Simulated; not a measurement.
# Ti2Co: one candidate structure, part 2 of 3

Where does Ti2Co go from the start given, fluorite type (Fm-3m, No. 225)?

DFT r2SCAN, scalar-relativistic, plane waves, PAW. The steps go on from the part before.

**3. Coarse relaxation (candidate A)**

Input file input.yaml:

```yaml
crystal:
  lattice:
    - [0.0, 2.6622340596, 2.6622340596]
    - [2.6622340596, 0.0, 2.6622340596]
    - [2.6622340596, 2.6622340596, 0.0]
  atoms:
    - { symbol: Ti, position: [0.25, 0.25, 0.25] }
    - { symbol: Ti, position: [0.75, 0.75, 0.75] }
    - { symbol: Co, position: [0.0, 0.0, 0.0] }
basis:
  ecutwfc: 500
kpoints:
  mp_grid: { grid: [6, 6, 6] }
hamiltonian:
  xc: r2scan
scf:
  occupations: { method: gaussian, width: 0.1 }
  lower_state_search: "off"
output:
  forces: true
  stress: true
  eigenvalues: true
relax:
  adjacent_minimum: "off"
  f_tol: 0.04
  max_steps: 70
  cell: { stress_tol: 0.4 }
```

Started as:

```console
dft run input.yaml --threads 1 --pin off --max-ram 3072MiB --backend cpu --events-out ev --progress --plain --runs-dir out
```

Output:

```text
Warning: RAYON_NUM_THREADS=1 ignored (pool sized by the plan → 1); use --threads N
Engine: dft, aarch64-unknown-linux-gnu
Pseudopotentials: kind: paw
Pseudopotential: Ti, paw, valence charge 12, recommended cutoff 500 eV (meta_gga), Ti.paw
Pseudopotential: Co, paw, valence charge 17, recommended cutoff 500 eV (meta_gga), Co.paw
Functional definition: r2SCAN
  parameter k0 = 0.174
  parameter k1 = 0.065
  parameter a1 = 4.9479
  exchange = r2scan_x(k0 = k0, k1 = k1, a1 = a1)
  correlation = r2scan_c
Crystal: 3 atoms, lattice volume = 37.737 Å³
Basis set: ecut = 500 eV, 941 PW (Γ), exchange–correlation on 120×120×120 points (64 copies of the dense FFT grid, shifted against one another)
Bands: 25, of which v1, the nominal top of the filled ones, is band 21 counted from 1 (20 counted from 0)
Symmetry: 48 space group operations
Space group: Fm-3m (ITA 225), of the structure as read, at distance tolerance 3.4e-5 Å
k-points: 16 of 216
Non-local potential: Ti, projectors of the file, l = 0: 3, l = 1: 2, l = 2: 3, l = 3: 1
Non-local potential: Co, projectors of the file, l = 0: 3, l = 1: 2, l = 2: 3, l = 3: 1
PAW form: soft (Blöchl's): semilocal exchange-correlation on the pseudo side does not see the compensation charge
PAW frozen core: Ti, regenerated for the run's functional (the file was generated under x = pbe(κ = 0.804, μ = 0.2195149727645171), c = pbe(β = 0.06672455060314922))
PAW frozen core: Co, regenerated for the run's functional (the file was generated under x = pbe(κ = 0.804, μ = 0.2195149727645171), c = pbe(β = 0.06672455060314922))
PAW one-centre angular grid: Ti, 590 points (default); XC on 160 Gauss nodes
PAW one-centre angular grid: Co, 590 points (default); XC on 160 Gauss nodes
Initial density: superposition of atomic densities (neutral atoms: chi_scale 0, normalization atom), corrected by the library's trained network
Initial wavefunctions: pseudopotential atomic-orbital guess
Functional: x = r2scan, c = r2scan; τ floored in thin density (d = 2e-4 eV/Å³)
SCF iter   1: F=-10138.779283 eV  HF=-10138.614586 eV  |F-HF|=1.65e-1  |Δ(HF+E_count)|=         —  Δρ=1.48e-2  dr2=5.10e-2  dr2_τ=1.40e-1  ethr=1.77e-3  ⟨swp⟩=4.2  Hψ=1526  notcnv=0
preconditioner: auto → none  [insulator: Δε(μ)=0.172 eV  Ē_g=4.459 eV  σ=0.100 eV  W_gap=0.50  n_scr=14 (ndim 8)  ℏωp=24.9 eV  f_vac=0.000  D(μ)=2.81/eV (n_scr^D=26)  ε∞_Penn≈32.2]
SCF iter   2: F=-10138.798791 eV  HF=-10138.815538 eV  |F-HF|=1.67e-2  |Δ(HF+E_count)|=   2.01e-1  Δρ=1.20e-2  dr2=2.97e-2  dr2_τ=1.15e-3  ethr=1.24e-4  ⟨swp⟩=2.0  Hψ=989  notcnv=0  defer=3
SCF iter   3: F=-10138.624316 eV  HF=-10138.832558 eV  |F-HF|=2.08e-1  |Δ(HF+E_count)|=   1.70e-2  Δρ=2.74e-2  dr2=2.31e-1  dr2_τ=3.14e-3  ethr=7.25e-5  ⟨swp⟩=2.0  Hψ=832  notcnv=0  defer=3  recentre
SCF iter   4: F=-10138.816452 eV  HF=-10138.815633 eV  |F-HF|=8.19e-4  |Δ(HF+E_count)|=   1.69e-2  Δρ=5.39e-3  dr2=5.36e-3  dr2_τ=3.65e-4  ethr=7.25e-5  ⟨swp⟩=2.0  Hψ=672  notcnv=0  defer=3
SCF iter   5: F=-10138.819724 eV  HF=-10138.819995 eV  |F-HF|=2.72e-4  |Δ(HF+E_count)|=   4.36e-3  Δρ=1.34e-3  dr2=4.39e-4  dr2_τ=6.41e-6  ethr=1.31e-5  ⟨swp⟩=2.0  Hψ=708  notcnv=0  defer=3
SCF iter   6: F=-10138.819928 eV  HF=-10138.820021 eV  |F-HF|=9.35e-5  |Δ(HF+E_count)|=   2.63e-5  Δρ=7.14e-4  dr2=1.37e-4  dr2_τ=4.06e-6  ethr=1.07e-6  ⟨swp⟩=1.9  Hψ=506  notcnv=0  defer=3
SCF iter   7: F=-10138.820027 eV  HF=-10138.820027 eV  |F-HF|=2.20e-7  |Δ(HF+E_count)|=   5.95e-6  Δρ=7.63e-5  dr2=1.54e-6  dr2_τ=1.37e-8  ethr=3.33e-7  ⟨swp⟩=2.0  Hψ=568  notcnv=0  defer=3
SCF iter   8: F=-10138.820027 eV  HF=-10138.820027 eV  |F-HF|=3.15e-8  |Δ(HF+E_count)|=   1.77e-8  Δρ=1.48e-5  dr2=7.89e-8  dr2_τ=2.16e-9  ethr=2.44e-10  ⟨swp⟩=4.6  Hψ=1819  notcnv=0
SCF iter   9: F=-10138.820028 eV  HF=-10138.820028 eV  |F-HF|=4.93e-9  |Δ(HF+E_count)|=   1.11e-7  Δρ=6.75e-6  dr2=1.17e-8  dr2_τ=3.85e-10  ethr=1.92e-10  ⟨swp⟩=2.7  Hψ=1370  notcnv=0
SCF 1 converged in 9 iterations: F = -10138.820028 eV  dr2 = 1.17e-8
relax step   1: F+E_penalty+E_count = -10138.82002751 eV  Δ(F+E_penalty+E_count) = +0.000e0 eV  max|allowed force component| = 1.542e-18 eV/Å  Δτ_max = 0.0000 Å  P = +51.501 GPa  Ω = 37.737 Å³  (9 SCF iters, dr2 threshold 1.00e-7 eV, accepted)
Crystal: 3 atoms, lattice volume = 43.530 Å³
Basis set: ecut = 500 eV, 1067 PW (Γ), exchange–correlation on 120×120×120 points (64 copies of the dense FFT grid, shifted against one another)
Initial density: handed on by an earlier stage of this run
Initial wavefunctions: those handed on with the density
iter 1 solved again at ethr=3.23e-4 eV; its pass at ethr=3.10e-3 eV (dr2=1.32e-1 eV) is discarded
SCF iter   1: F=-10139.818543 eV  HF=-10138.993876 eV  |F-HF|=8.25e-1  |Δ(HF+E_count)|=         —  Δρ=2.16e-2  dr2=1.34e-1  dr2_τ=1.17e0  ethr=3.23e-4  ⟨swp⟩=1.0  Hψ=2626  notcnv=0
preconditioner: auto → Kerker (q_TF=auto, 2.701 Å⁻¹)  [metal: Δε(μ)=0.003 eV  Ē_g=3.752 eV  σ=0.100 eV  W_gap=0.02  n_scr=14 (ndim 8)  ℏωp=23.2 eV  f_vac=0.000  D(μ)=3.40/eV (n_scr^D=50)]
SCF iter   2: F=-10138.768425 eV  HF=-10140.045851 eV  |F-HF|=1.28e0  |Δ(HF+E_count)|=    1.05e0  Δρ=6.73e-2  dr2=1.45e0  dr2_τ=1.10e-2  ethr=3.23e-4  ⟨swp⟩=3.1  Hψ=923  notcnv=0  recentre
SCF iter   3: F=-10139.954824 eV  HF=-10139.954468 eV  |F-HF|=3.57e-4  |Δ(HF+E_count)|=   9.14e-2  Δρ=9.65e-3  dr2=2.44e-2  dr2_τ=1.02e-3  ethr=3.23e-4  ⟨swp⟩=2.4  Hψ=795  notcnv=0  defer=1
SCF iter   4: F=-10139.941718 eV  HF=-10139.963129 eV  |F-HF|=2.14e-2  |Δ(HF+E_count)|=   8.66e-3  Δρ=9.38e-3  dr2=3.62e-2  dr2_τ=1.58e-3  ethr=5.95e-5  ⟨swp⟩=2.0  Hψ=660  notcnv=0  defer=1
SCF iter   5: F=-10139.960975 eV  HF=-10139.966677 eV  |F-HF|=5.70e-3  |Δ(HF+E_count)|=   3.55e-3  Δρ=5.65e-3  dr2=9.76e-3  dr2_τ=2.53e-4  ethr=5.95e-5  ⟨swp⟩=2.0  Hψ=653  notcnv=0  defer=1
SCF iter   6: F=-10139.949422 eV  HF=-10139.967394 eV  |F-HF|=1.80e-2  |Δ(HF+E_count)|=   7.16e-4  Δρ=9.84e-3  dr2=2.39e-2  dr2_τ=3.46e-4  ethr=2.38e-5  ⟨swp⟩=1.9  Hψ=493  notcnv=0  defer=1  recentre
SCF iter   7: F=-10139.961208 eV  HF=-10139.965613 eV  |F-HF|=4.40e-3  |Δ(HF+E_count)|=   1.78e-3  Δρ=4.72e-3  dr2=5.58e-3  dr2_τ=5.44e-5  ethr=2.38e-5  ⟨swp⟩=2.1  Hψ=553  notcnv=0  defer=1
SCF iter   8: F=-10139.964808 eV  HF=-10139.964964 eV  |F-HF|=1.56e-4  |Δ(HF+E_count)|=   6.49e-4  Δρ=9.32e-4  dr2=2.28e-4  dr2_τ=4.84e-6  ethr=1.36e-5  ⟨swp⟩=2.1  Hψ=547  notcnv=0  defer=1
SCF iter   9: F=-10139.964884 eV  HF=-10139.964936 eV  |F-HF|=5.20e-5  |Δ(HF+E_count)|=   2.81e-5  Δρ=5.26e-4  dr2=7.15e-5  dr2_τ=7.32e-7  ethr=5.56e-7  ⟨swp⟩=2.1  Hψ=551  notcnv=0  defer=1
SCF iter  10: F=-10139.964931 eV  HF=-10139.964932 eV  |F-HF|=6.54e-7  |Δ(HF+E_count)|=   4.31e-6  Δρ=3.90e-5  dr2=8.42e-7  dr2_τ=2.65e-8  ethr=1.74e-7  ⟨swp⟩=2.0  Hψ=522  notcnv=0  defer=1
SCF iter  11: F=-10139.964932 eV  HF=-10139.964932 eV  |F-HF|=7.59e-10  |Δ(HF+E_count)|=   6.47e-8  Δρ=6.66e-6  dr2=9.62e-9  dr2_τ=5.72e-9  ethr=7.32e-10  ⟨swp⟩=6.8  Hψ=1884  notcnv=0
SCF 2 converged in 11 iterations: F = -10139.964932 eV  dr2 = 9.62e-9
relax step   2: F+E_penalty+E_count = -10139.96493169 eV  Δ(F+E_penalty+E_count) = -1.145e0 eV  max|allowed force component| = 3.315e-17 eV/Å  Δτ_max = 0.0000 Å  P = +15.754 GPa  Ω = 43.530 Å³  energy of the carried Pulay correction = -3.600e-3 eV  (11 SCF iters, dr2 threshold 3.00e-7 eV, accepted)
Crystal: 3 atoms, lattice volume = 46.680 Å³
Basis set: ecut = 500 eV, 1243 PW (Γ), exchange–correlation on 120×120×120 points (64 copies of the dense FFT grid, shifted against one another)
iter 1 solved again at ethr=1.07e-4 eV; its pass at ethr=3.10e-3 eV (dr2=4.40e-2 eV) is discarded
SCF iter   1: F=-10140.100120 eV  HF=-10139.901479 eV  |F-HF|=1.99e-1  |Δ(HF+E_count)|=         —  Δρ=1.25e-2  dr2=4.89e-2  dr2_τ=2.56e-1  ethr=1.07e-4  ⟨swp⟩=2.0  Hψ=2451  notcnv=0
preconditioner: auto → Kerker (q_TF=auto, 2.670 Å⁻¹)  [metal: Δε(μ)=0.036 eV  Ē_g=3.554 eV  σ=0.100 eV  W_gap=0.20  n_scr=14 (ndim 8)  ℏωp=22.4 eV  f_vac=0.000  D(μ)=3.74/eV (n_scr^D=58)]
SCF iter   2: F=-10139.694540 eV  HF=-10140.177714 eV  |F-HF|=4.83e-1  |Δ(HF+E_count)|=   2.76e-1  Δρ=3.87e-2  dr2=5.40e-1  dr2_τ=4.26e-3  ethr=1.07e-4  ⟨swp⟩=2.7  Hψ=890  notcnv=0  recentre
SCF iter   3: F=-10140.147380 eV  HF=-10140.146743 eV  |F-HF|=6.37e-4  |Δ(HF+E_count)|=   3.10e-2  Δρ=3.51e-3  dr2=4.20e-3  dr2_τ=2.13e-4  ethr=1.07e-4  ⟨swp⟩=2.1  Hψ=779  notcnv=0
SCF iter   4: F=-10140.147493 eV  HF=-10140.148303 eV  |F-HF|=8.09e-4  |Δ(HF+E_count)|=   1.56e-3  Δρ=2.28e-3  dr2=3.05e-3  dr2_τ=1.61e-4  ethr=1.02e-5  ⟨swp⟩=2.0  Hψ=701  notcnv=0
SCF iter   5: F=-10140.148328 eV  HF=-10140.148765 eV  |F-HF|=4.37e-4  |Δ(HF+E_count)|=   4.62e-4  Δρ=1.81e-3  dr2=1.25e-3  dr2_τ=3.28e-5  ethr=7.43e-6  ⟨swp⟩=2.0  Hψ=497  notcnv=0
SCF iter   6: F=-10140.147241 eV  HF=-10140.148789 eV  |F-HF|=1.55e-3  |Δ(HF+E_count)|=   2.43e-5  Δρ=2.67e-3  dr2=2.19e-3  dr2_τ=4.54e-5  ethr=3.05e-6  ⟨swp⟩=2.0  Hψ=586  notcnv=0
SCF iter   7: F=-10140.147381 eV  HF=-10140.148828 eV  |F-HF|=1.45e-3  |Δ(HF+E_count)|=   3.84e-5  Δρ=2.28e-3  dr2=1.64e-3  dr2_τ=1.26e-5  ethr=3.05e-6  ⟨swp⟩=1.0  Hψ=463  notcnv=0
SCF iter   8: F=-10140.148709 eV  HF=-10140.148715 eV  |F-HF|=6.09e-6  |Δ(HF+E_count)|=   1.13e-4  Δρ=1.68e-4  dr2=1.16e-5  dr2_τ=5.48e-7  ethr=3.05e-6  ⟨swp⟩=2.0  Hψ=523  notcnv=0
SCF iter   9: F=-10140.148745 eV  HF=-10140.148751 eV  |F-HF|=5.43e-6  |Δ(HF+E_count)|=   3.55e-5  Δρ=1.38e-4  dr2=6.37e-6  dr2_τ=3.47e-8  ethr=2.84e-8  ⟨swp⟩=2.0  Hψ=730  notcnv=0
SCF iter  10: F=-10140.148750 eV  HF=-10140.148751 eV  |F-HF|=3.59e-7  |Δ(HF+E_count)|=   1.21e-7  Δρ=3.48e-5  dr2=4.66e-7  dr2_τ=1.23e-8  ethr=1.55e-8  ⟨swp⟩=2.0  Hψ=456  notcnv=0
SCF iter  11: F=-10140.148751 eV  HF=-10140.148751 eV  |F-HF|=2.66e-9  |Δ(HF+E_count)|=   1.88e-8  Δρ=3.58e-6  dr2=4.11e-9  dr2_τ=3.20e-10  ethr=7.32e-10  ⟨swp⟩=5.2  Hψ=1776  notcnv=0
SCF 3 converged in 11 iterations: F = -10140.148751 eV  dr2 = 4.11e-9
relax step   3: F+E_penalty+E_count = -10140.14875058 eV  Δ(F+E_penalty+E_count) = -1.838e-1 eV  max|allowed force component| = 1.542e-17 eV/Å  Δτ_max = 0.0000 Å  P = +3.755 GPa  Ω = 46.680 Å³  energy of the carried Pulay correction = -5.353e-3 eV  (11 SCF iters, dr2 threshold 3.00e-7 eV, accepted)
[... 13 lines left out ...]
relax step   4: F+E_penalty+E_count = -10140.16211995 eV  Δ(F+E_penalty+E_count) = -1.337e-2 eV  max|allowed force component| = 1.956e-17 eV/Å  Δτ_max = 0.0000 Å  P = +0.436 GPa  Ω = 47.762 Å³  energy of the carried Pulay correction = -5.925e-3 eV  (9 SCF iters, dr2 threshold 3.00e-7 eV, accepted)
[... 12 lines left out ...]
relax step   5: F+E_penalty+E_count = -10140.16224620 eV  Δ(F+E_penalty+E_count) = -1.262e-4 eV  max|allowed force component| = 1.927e-17 eV/Å  Δτ_max = 0.0000 Å  P = +0.002 GPa  Ω = 47.912 Å³  energy of the carried Pulay correction = -6.003e-3 eV  (8 SCF iters, dr2 threshold 3.00e-7 eV, accepted)
Initial wavefunctions: pseudopotential atomic-orbital guess (no wavefunctions were taken with the density)
iter 1 solved again at ethr=2.81e-7 eV; its pass at ethr=3.10e-3 eV (dr2=1.15e-4 eV) is discarded
SCF iter   1: F=-10140.170017 eV  HF=-10140.169345 eV  |F-HF|=6.72e-4  |Δ(HF+E_count)|=         —  Δρ=7.87e-4  dr2=3.20e-5  dr2_τ=1.88e-4  ethr=2.81e-7  ⟨swp⟩=3.1  Hψ=2537  notcnv=0
preconditioner: auto → Kerker (q_TF=auto, 2.658 Å⁻¹)  [metal: Δε(μ)=0.054 eV  Ē_g=3.496 eV  σ=0.100 eV  W_gap=0.29  n_scr=14 (ndim 8)  ℏωp=22.1 eV  f_vac=0.000  D(μ)=3.67/eV (n_scr^D=50)]
SCF iter   2: F=-10140.169681 eV  HF=-10140.169879 eV  |F-HF|=1.97e-4  |Δ(HF+E_count)|=   5.34e-4  Δρ=1.16e-3  dr2=4.94e-4  dr2_τ=2.67e-5  ethr=7.80e-8  ⟨swp⟩=2.0  Hψ=795  notcnv=0  recentre
SCF iter   3: F=-10140.170024 eV  HF=-10140.169999 eV  |F-HF|=2.48e-5  |Δ(HF+E_count)|=   1.21e-4  Δρ=3.19e-4  dr2=2.62e-5  dr2_τ=6.62e-6  ethr=7.80e-8  ⟨swp⟩=2.0  Hψ=793  notcnv=0
SCF iter   4: F=-10140.170024 eV  HF=-10140.170035 eV  |F-HF|=1.06e-5  |Δ(HF+E_count)|=   3.52e-5  Δρ=2.38e-4  dr2=1.50e-5  dr2_τ=5.08e-7  ethr=6.40e-8  ⟨swp⟩=2.1  Hψ=622  notcnv=0
SCF iter   5: F=-10140.170023 eV  HF=-10140.170046 eV  |F-HF|=2.31e-5  |Δ(HF+E_count)|=   1.13e-5  Δρ=2.75e-4  dr2=2.69e-5  dr2_τ=8.51e-7  ethr=3.66e-8  ⟨swp⟩=1.0  Hψ=464  notcnv=0
SCF iter   6: F=-10140.170012 eV  HF=-10140.170013 eV  |F-HF|=1.26e-6  |Δ(HF+E_count)|=   3.27e-5  Δρ=6.23e-5  dr2=1.33e-6  dr2_τ=1.15e-7  ethr=3.66e-8  ⟨swp⟩=1.9  Hψ=490  notcnv=0
SCF iter   7: F=-10140.170032 eV  HF=-10140.170032 eV  |F-HF|=1.64e-8  |Δ(HF+E_count)|=   1.84e-5  Δρ=8.06e-6  dr2=2.14e-8  dr2_τ=2.25e-9  ethr=3.25e-9  ⟨swp⟩=1.9  Hψ=426  notcnv=0
SCF iter   8: F=-10140.170032 eV  HF=-10140.170032 eV  |F-HF|=2.95e-10  |Δ(HF+E_count)|=   1.42e-9  Δρ=1.49e-6  dr2=7.30e-10  dr2_τ=1.52e-11  ethr=4.68e-12  ⟨swp⟩=3.6  Hψ=1579  notcnv=0
SCF 6 converged in 8 iterations: F = -10140.170032 eV  dr2 = 7.30e-10
relax step   6: F+E_penalty+E_count = -10140.17003165 eV  Δ(F+E_penalty+E_count) = -7.785e-3 eV  max|allowed force component| = 1.696e-17 eV/Å  Δτ_max = 0.0000 Å  P = +0.018 GPa  Ω = 47.912 Å³  stress off target by 1.75e-2 GPa  SCF on the basis re-selected at this cell (its energy is not comparable with the rows above)  (8 SCF iters)
basis re-selected at this cell: Δ(F+E_penalty+E_count) = -7.785e-3 eV, ΔP = +0.015 GPa vs the last step (what re-selecting the basis moved, of the pressure what is left beyond the Pulay correction that the steps carried, after the strain that the cell walked since its last selection, with what the two solves' SCF thresholds leave and, on support functions, any second-order correction that the steps lacked; it is no measure of the basis error at this ecutwfc). This SCF's stress stands 1.75e-2 GPa from its target on what of the cell is left free (relax.cell.stress_tol is 4.00e-1 GPa) and its largest allowed force component is 1.70e-17 eV/Å (relax.f_tol is 4.00e-2 eV/Å): within both
SCF converged after 8 iterations
Free energy (F): -10140.170032 eV
Harris-Foulkes:  -10140.170032 eV  (|F-HF|=2.95e-10)
Internal energy: -10140.151662 eV  (E = F + TS)
E sigma→0 (E₀):  -10140.160847 eV
Entropy (-TS):   -0.018370 eV (-6.123 meV/atom)
Fermi energy:    13.649427 eV
--- Per-component energies (eV) ---
  E_band       = -688.666400
  E_kinetic    = 1007.347655
  E_local      = -5407.417103  (includes V_loc(G=0)·N_el)
  E_nonlocal   = 465.841650
  E_hartree    = 2289.579371
  E_xc         = -345.179456
  E_vxc        = -498.761182  (∫ρ·V_xc dr)
  E_paw        = -3636.805250  (= ΣΔE_a)
  E_vpaw       = -868.525442  (= ΣTr[D̂ρ^β])
  E_aug_tail   = 0.000197  (compensation charges beyond the density's cutoff)
  E_vtau       = 33.687431  (kinetic-family band-sum trace: ∫τ·v_τ [+ j·A + Jᵃ·Aᵃ] dr)
  E_ewald      = -4512.716606
  E_core_change = -0.802121  (= ΣΔE_core)
  E_smearing   = -0.018370  (= −TS)
  E_closure    = 0.000000  (closes the sum)
  Σ components = -10140.170032   (vs F -10140.170032, Δ=0.00e0)
--- Forces (eV/Å), atoms counted from 1 ---
  atom   1  Ti     0.00000000    -0.00000000     0.00000000
  atom   2  Ti    -0.00000000     0.00000000    -0.00000000
  atom   3  Co    -0.00000000     0.00000000    -0.00000000
  max |Σ_I F_I| component: 7.81e-18 eV/Å
--- Stress (GPa, compression-positive) ---
        0.017509      -0.000000      -0.000000
       -0.000000       0.017509      -0.000000
       -0.000000      -0.000000       0.017509
  P = ⅓ Tr σ = 0.0175 GPa (0.175 kbar)
--- Band table (eV; the first three rows and the last of 16) ---
  k-point 0: bands = ["-84.9084", "-46.7361", "-46.7361", "-46.7361", "-45.6234", "-45.4837", "-20.9170", "-20.9170", "-20.9170", "-20.6063", "-20.6063", "-20.6063", "6.7256", "10.6725", "10.6725", "11.4850", "11.4850", "11.4850", "12.1316", "12.1316", "12.1316", "14.5027", "14.5027", "16.8649", "16.8649"]
  k-point 1: bands = ["-84.9084", "-46.7402", "-46.7362", "-46.7362", "-45.6097", "-45.4925", "-20.8991", "-20.8973", "-20.8973", "-20.6348", "-20.6283", "-20.6283", "7.1713", "10.8042", "10.8042", "11.3262", "11.4206", "11.4206", "12.1250", "12.4016", "12.4016", "14.5266", "14.5266", "16.4045", "16.6157"]
  k-point 2: bands = ["-84.9084", "-46.7481", "-46.7363", "-46.7363", "-45.5786", "-45.5144", "-20.8512", "-20.8427", "-20.8427", "-20.7040", "-20.6875", "-20.6875", "8.3687", "11.1026", "11.1026", "11.2071", "11.3420", "11.3420", "11.6559", "12.9829", "12.9829", "14.6711", "14.6711", "15.6184", "15.8801"]
  k-point 15: bands = ["-84.9084", "-46.7517", "-46.7417", "-46.7367", "-45.5470", "-45.5350", "-21.0109", "-20.9761", "-20.8654", "-20.6723", "-20.5649", "-20.5454", "10.3120", "10.6151", "10.7015", "10.7114", "11.3948", "11.9367", "11.9456", "13.5522", "13.6623", "14.2973", "14.8072", "14.9638", "15.6100"]
--- Relaxed structure (5 steps of the walk, 5 accepted, 1 SCFs on fresh bases) ---
  F+E_penalty+E_count = -10140.17003165 eV   max|allowed force component| = 1.696e-17 eV/Å   (the final SCF, on the basis selected at the relaxed cell)
  cell:  # Å, volume = 47.9119 Å³
    - [1.14327410043085e-33, 2.882733065979481, 2.882733065979481]
    - [2.882733065979481, 2.3247634845095928e-34, 2.882733065979481]
    - [2.882733065979481, 2.882733065979481, 8.598440305511307e-34]
  atoms:
    - { symbol: Ti, position: [0.25, 0.25, 0.25] }
    - { symbol: Ti, position: [0.75, 0.75, 0.75] }
    - { symbol: Co, position: [5.031142511608696e-34, -6.623743844930082e-34, -4.032977589939556e-34] }
```

Run time: 18 s. Hardware: 1 thread of Arm Neoverse V2, shared host; peak memory 0.45 GiB.

Relaxation path:

```
step  E - E(step 1) (eV/cell)  largest force component (eV/Å)  pressure (GPa)  volume (Å³)
   1                   0.0000                          0.0000           51.50        37.74
   2                  -1.1449                          0.0000           15.75        43.53
   3                  -1.3287                          0.0000            3.75        46.68
   4                  -1.3421                          0.0000            0.44        47.76
   5                  -1.3422                          0.0000            0.00        47.91
   6                  -1.3500                          0.0000            0.02        47.91
```

Step 1 is the start. Step 6 repeats the geometry before it on a plane-wave basis chosen anew for that cell, so its energy need not be comparable with the rows above.

Lengths and angles in the start's conventional setting:

|  | before | after | change |
| --- | --- | --- | --- |
| a (Å) | 5.324 | 5.765 | +8.3 % |
| b (Å) | 5.324 | 5.765 | +8.3 % |
| c (Å) | 5.324 | 5.765 | +8.3 % |
| volume (Å³/atom) | 12.58 | 15.97 | +27.0 % |
| shortest distance (Å) | 2.306 | 2.497 | +8.3 % |
| space group (0.01 Å) | Fm-3m | Fm-3m | same |

Forces and stress were held to the start's 48 operations: a distortion of lower symmetry was not tested.

(Part 2 of 3 ends here.)
